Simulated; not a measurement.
# Nb: stress in a strained cell

Nb is deformed so: equal xx and yy strain of -2 %. What stress and forces result, by LAPW, PAW and all-electron datasets made for the crystal?

Method: DFT PBE, scalar-relativistic.

## 1. The system as given

Symmetry: Fm-3m, No. 225, cubic system. The conventional cell has a = 4.230 Å, b = 4.230 Å, c = 4.230 Å, α = 90.00°, β = 90.00°, γ = 90.00°. Nb (site symmetry m-3m) has 12 Nb at 2.99 Å as nearest neighbours.

Structure file:

```xyz
1
Lattice="0.0000 2.1150 2.1150 2.1150 0.0000 2.1150 2.1150 2.1150 0.0000" Properties=species:S:1:pos:R:3 pbc="T T T"
Nb    0.0000    0.0000    0.0000
```

## 2. The deformed structure

Space group Fm-3m before, I4/mmm after.

## 3. LAPW, all electrons

The input, input.yaml:

```yaml
crystal:
  lattice:
    - [0.0, 2.0727, 2.115]
    - [2.0727, 0.0, 2.115]
    - [2.0727, 2.0727, 0.0]
  atoms:
    - { symbol: Nb, position: [0.0, 0.0, 0.0] }
kpoints:
  mp_grid: { grid: [13, 13, 13] }
  band_path:
    path:
      - [0.0, 0.0, 0.0]
      - [0.0, 0.5, 0.5]
      - [0.25, 0.75, 0.5]
      - [0.0, 0.5, 0.0]
      - [0.0, 0.0, 0.0]
      - [0.5, 0.5, 0.0]
      - [0.37005, 0.62995, 0.0]
      - [-0.37005, 0.37005, 0.0]
      - [0.0, 0.0, 0.0]
    npoints: 5
scf:
  occupations: { method: fermi_dirac, width: 0.08 }
hamiltonian:
  xc: pbe
  pseudopotentials: { kind: all_electron, lapw: { basis_error: 0.00025 } }
output:
  forces: true
  stress: true
  eigenvalues: true
```

Command:

```sh
dft run input.yaml --threads 1 --pin off --max-ram 3072MiB --backend cpu --events-out ev --progress --plain --runs-dir out
```

The log of the run, cut to the lines that bear on the results:

```text
LAPW: plane waves up to 7.960 Å⁻¹, error target 2.5e-4 eV per atom; small_component_spin mean_spin; Nb in spheres of 1.466 Å, 29 of its electrons in bands, Dirac shells []
[...]
Pseudopotentials: kind: all_electron
Pseudopotential: Nb, LAPW, valence charge 29, Koelling and Harmon's equation, gaussian nucleus
Functional definition: PBE
[...]
Crystal: 1 atoms, lattice volume = 18.172 Å³
Basis set: ecut = 241.39920583928907 eV, 169 PW (Γ), FFT grids on a1−a2, a2, a3, exchange–correlation at level 2
Bands: 19, of which v1, the nominal top of the filled ones, is band 15 counted from 1 (14 counted from 0)
Symmetry: 16 space group operations
Space group: I4/mmm (ITA 139), of the structure as read, at distance tolerance 2.6e-5 Å
k-points: 196 of 2197
[...]
SCF iter   1: F=—  HF=-103945.856560 eV  |F-HF|=—  |Δ(HF+E_count)|=         —  Δρ=4.03e-2  dr2=1.85e-1  ethr=6.35e-4  ⟨swp⟩=2.6  Hψ=23045  notcnv=0
[...]
the basis was enlarged: its passes take 796.4 KiB over the memory plan, 1 of 1 planned eigensolver slots
[...]
SCF iter   6: F=-103945.403941 eV  HF=-103945.403941 eV  |F-HF|=8.88e-10  |Δ(HF+E_count)|=   2.06e-7  Δρ=1.65e-6  dr2=2.93e-10  ethr=1.07e-9  ⟨swp⟩=3.0  Hψ=11128  notcnv=0
[...]
NSCF: frozen V_eff on 41 k-points
SCF converged after 6 iterations
Free energy (F): -103945.403941 eV
[...]
E sigma→0 (E₀):  -103945.387680 eV
Entropy (-TS):   -0.032521 eV (-32.521 meV/atom)
Fermi energy:    20.084393 eV
[...]
--- Forces (eV/Å), atoms counted from 1 ---
  atom   1  Nb     0.00000000     0.00000000    -0.00000000
[...]
--- Stress (GPa, compression-positive) ---
        3.867760       0.000000       0.000000
        0.000000       3.867760      -0.000000
        0.000000      -0.000000       9.585474
  P = ⅓ Tr σ = 5.7737 GPa (57.737 kbar)
--- Band table (eV; the first three rows and the last of 196) ---
  k-point 0: bands = ["-322.7469", "-322.7469", "-322.7438", "-172.3383", "-172.3328", "-172.3220", "-172.3220", "-172.3215", "-34.6293", "-9.9730", "-9.9673", "-9.9673", "13.8348", "20.0150", "20.2616", "20.2616", "22.7187", "23.0567", "31.8921"]
[...]
```

It took 14 s on 1 thread of Intel Xeon Platinum 8488C (Sapphire Rapids), shared host; peak memory 0.43 GiB.

Read from it: pressure 5.77 GPa; no gap.

## 4. Frozen-core PAW

The input, input.yaml:

```yaml
crystal:
  lattice:
    - [0.0, 2.0727, 2.115]
    - [2.0727, 0.0, 2.115]
    - [2.0727, 2.0727, 0.0]
  atoms:
    - { symbol: Nb, position: [0.0, 0.0, 0.0] }
kpoints:
  mp_grid: { grid: [13, 13, 13] }
scf:
  occupations: { method: fermi_dirac, width: 0.08 }
hamiltonian:
  xc: pbe
  pseudopotentials: { kind: paw }
output:
  forces: true
  stress: true
  eigenvalues: true
  efg: { contact_densities: true }
```

Command:

```sh
dft run input.yaml --threads 1 --pin off --max-ram 3072MiB --backend cpu --events-out ev --progress --plain --runs-dir out
```

The log of the run, cut to the lines that bear on the results:

```text
Nb: output.efg is read without spin–orbit coupling, which moves field gradients at and beside such atoms by some per cent and up to a factor of two; PAW files take it under magnetization.noncollinear and magnetization.spin_orbit
[...]
Pseudopotentials: kind: paw
Pseudopotential: Nb, paw, valence charge 13, recommended cutoff 420 eV (normal)
[... 1 set-up line as earlier in the session ...]
[...]
Crystal: 1 atoms, lattice volume = 18.172 Å³
Basis set: ecut = 420 eV, 339 PW (Γ), exchange–correlation on 40×40×40 points (8 copies of the dense FFT grid, shifted against one another)
Bands: 11, of which v1, the nominal top of the filled ones, is band 7 counted from 1 (6 counted from 0)
[... 2 set-up lines as earlier in the session ...]
k-points: 196 of 2197
[...]
SCF converged after 6 iterations
Free energy (F): -4551.968801 eV
[...]
E sigma→0 (E₀):  -4551.952523 eV
Entropy (-TS):   -0.032557 eV (-32.557 meV/atom)
Fermi energy:    17.950270 eV
[...]
--- Forces (eV/Å), atoms counted from 1 ---
  atom   1  Nb    -0.00000000     0.00000000    -0.00000000
[...]
--- Stress (GPa, compression-positive) ---
        3.873553       0.000000       0.000000
        0.000000       3.873553      -0.000000
        0.000000       0.000000       9.597857
  P = ⅓ Tr σ = 5.7817 GPa (57.817 kbar)
--- PAW observables at the nuclei: V_zz in 10²¹ V/m², potentials from the cell's mean, atoms counted from 1 ---
  atom   1  Nb V_zz =    -1.249146   η = 0.0000   by run symmetry: allowed
            electrostatic potential = -6144.838597 V   contact ρ = 540929.131798 e/Å³
--- Band table (eV; the first three rows and the last of 196) ---
  k-point 0: bands = ["-36.7634", "-12.1077", "-12.1022", "-12.1022", "11.7005", "17.8797", "18.1263", "18.1263", "20.5834", "20.9212", "29.7594"]
[...]
```

Run time: 3.7 s. Hardware: 1 thread of Intel Xeon Platinum 8488C (Sapphire Rapids), shared host; peak memory 0.39 GiB.

Read from it: pressure 5.78 GPa; no gap; Vzz Nb -1.25 (η = 0.00) (10²¹ V/m²).

## 5. All-electron PAW on datasets made for the crystal

input.yaml: that of step 4 with these lines changed.

```diff
@@ -13,3 +13,3 @@
   xc: pbe
-  pseudopotentials: { kind: paw }
+  pseudopotentials: { kind: all_electron, datasets: crystal }
 output:
```

Command:

```sh
dft run input.yaml --threads 1 --pin off --max-ram 3072MiB --backend cpu --events-out ev --progress --plain --runs-dir out
```

The log of the run, cut to the lines that bear on the results:

```text
[...]
Nb: output.efg is read without spin–orbit coupling, which moves field gradients at and beside such atoms by some per cent and up to a factor of two; PAW files take it under magnetization.noncollinear and magnetization.spin_orbit
[...]
[... 1 set-up line as earlier in the session ...]
Pseudopotential: Nb, paw, valence charge 13, recommended cutoff 240 eV (normal), Koelling and Harmon's equation, gaussian nucleus
[... 1 set-up line as earlier in the session ...]
[...]
Crystal: 1 atoms, lattice volume = 18.172 Å³
Basis set: ecut = 240 eV, 169 PW (Γ), exchange–correlation on 30×30×30 points (8 copies of the dense FFT grid, shifted against one another)
Bands: 11, of which v1, the nominal top of the filled ones, is band 7 counted from 1 (6 counted from 0)
[... 2 set-up lines as earlier in the session ...]
k-points: 196 of 2197
[...]
In the spheres:  the bands' charges fall short by 5.3e-7 e at most (sound up to 1e-3)
Fermi energy:    20.084458 eV
[...]
  The terms above E_closure are by the made datasets' own strengths, without shells solved beside the bands.
--- Forces (eV/Å), atoms counted from 1 ---
  atom   1  Nb     0.00000000     0.00000000     0.00000000
[...]
--- Stress (GPa, compression-positive) ---
        3.872316       0.000000       0.000000
        0.000000       3.872316       0.000000
        0.000000       0.000000       9.588555
  P = ⅓ Tr σ = 5.7777 GPa (57.777 kbar)
--- PAW observables at the nuclei: V_zz in 10²¹ V/m², potentials from the cell's mean, atoms counted from 1 ---
  atom   1  Nb V_zz =    -1.258901   η = 0.0000   by run symmetry: allowed
            electrostatic potential = -6144.899124 V   contact ρ = 540989.149959 e/Å³
--- Band table (eV; the first three rows and the last of 196) ---
  k-point 0: bands = ["-34.6292", "-9.9729", "-9.9672", "-9.9672", "13.8349", "20.0151", "20.2617", "20.2617", "22.7188"]
[...]
```

It took 6.1 s on 1 thread of Intel Xeon Platinum 8488C (Sapphire Rapids), shared host; peak memory 0.38 GiB.

Read from it: pressure 5.78 GPa; no gap; Vzz Nb -1.26 (η = 0.00) (10²¹ V/m²).

## 6. Stress and forces compared

Stress (GPa, compression positive):

```csv
method,xx,yy,zz,yz,xz,xy
LAPW,3.87,3.87,9.59,0.00,0.00,0.00
PAW,3.87,3.87,9.60,0.00,0.00,0.00
crystal datasets,3.87,3.87,9.59,0.00,0.00,0.00
```

```
          method  pressure (GPa)  Vzz Nb (10²¹ V/m²)  SCF cycles, all passes
            LAPW            5.77                   –                       6
             PAW            5.78               -1.25                       6
crystal datasets            5.78               -1.26                       7
```

## 7. Outcome

| quantity | value |
| --- | --- |
| pressure | LAPW 5.77, PAW 5.78, crystal datasets 5.78 GPa |
| largest shear or deviatoric stress (LAPW) | 3.81 GPa |

In words: The largest part of the stress beyond the pressure is 3.81 GPa in size, in the zz component. No run of the undeformed cell stands beside it, so the pressure holds what the given cell had before the change. PAW: stress within 0.01 GPa of LAPW. Crystal datasets: stress within 0.01 GPa of LAPW.
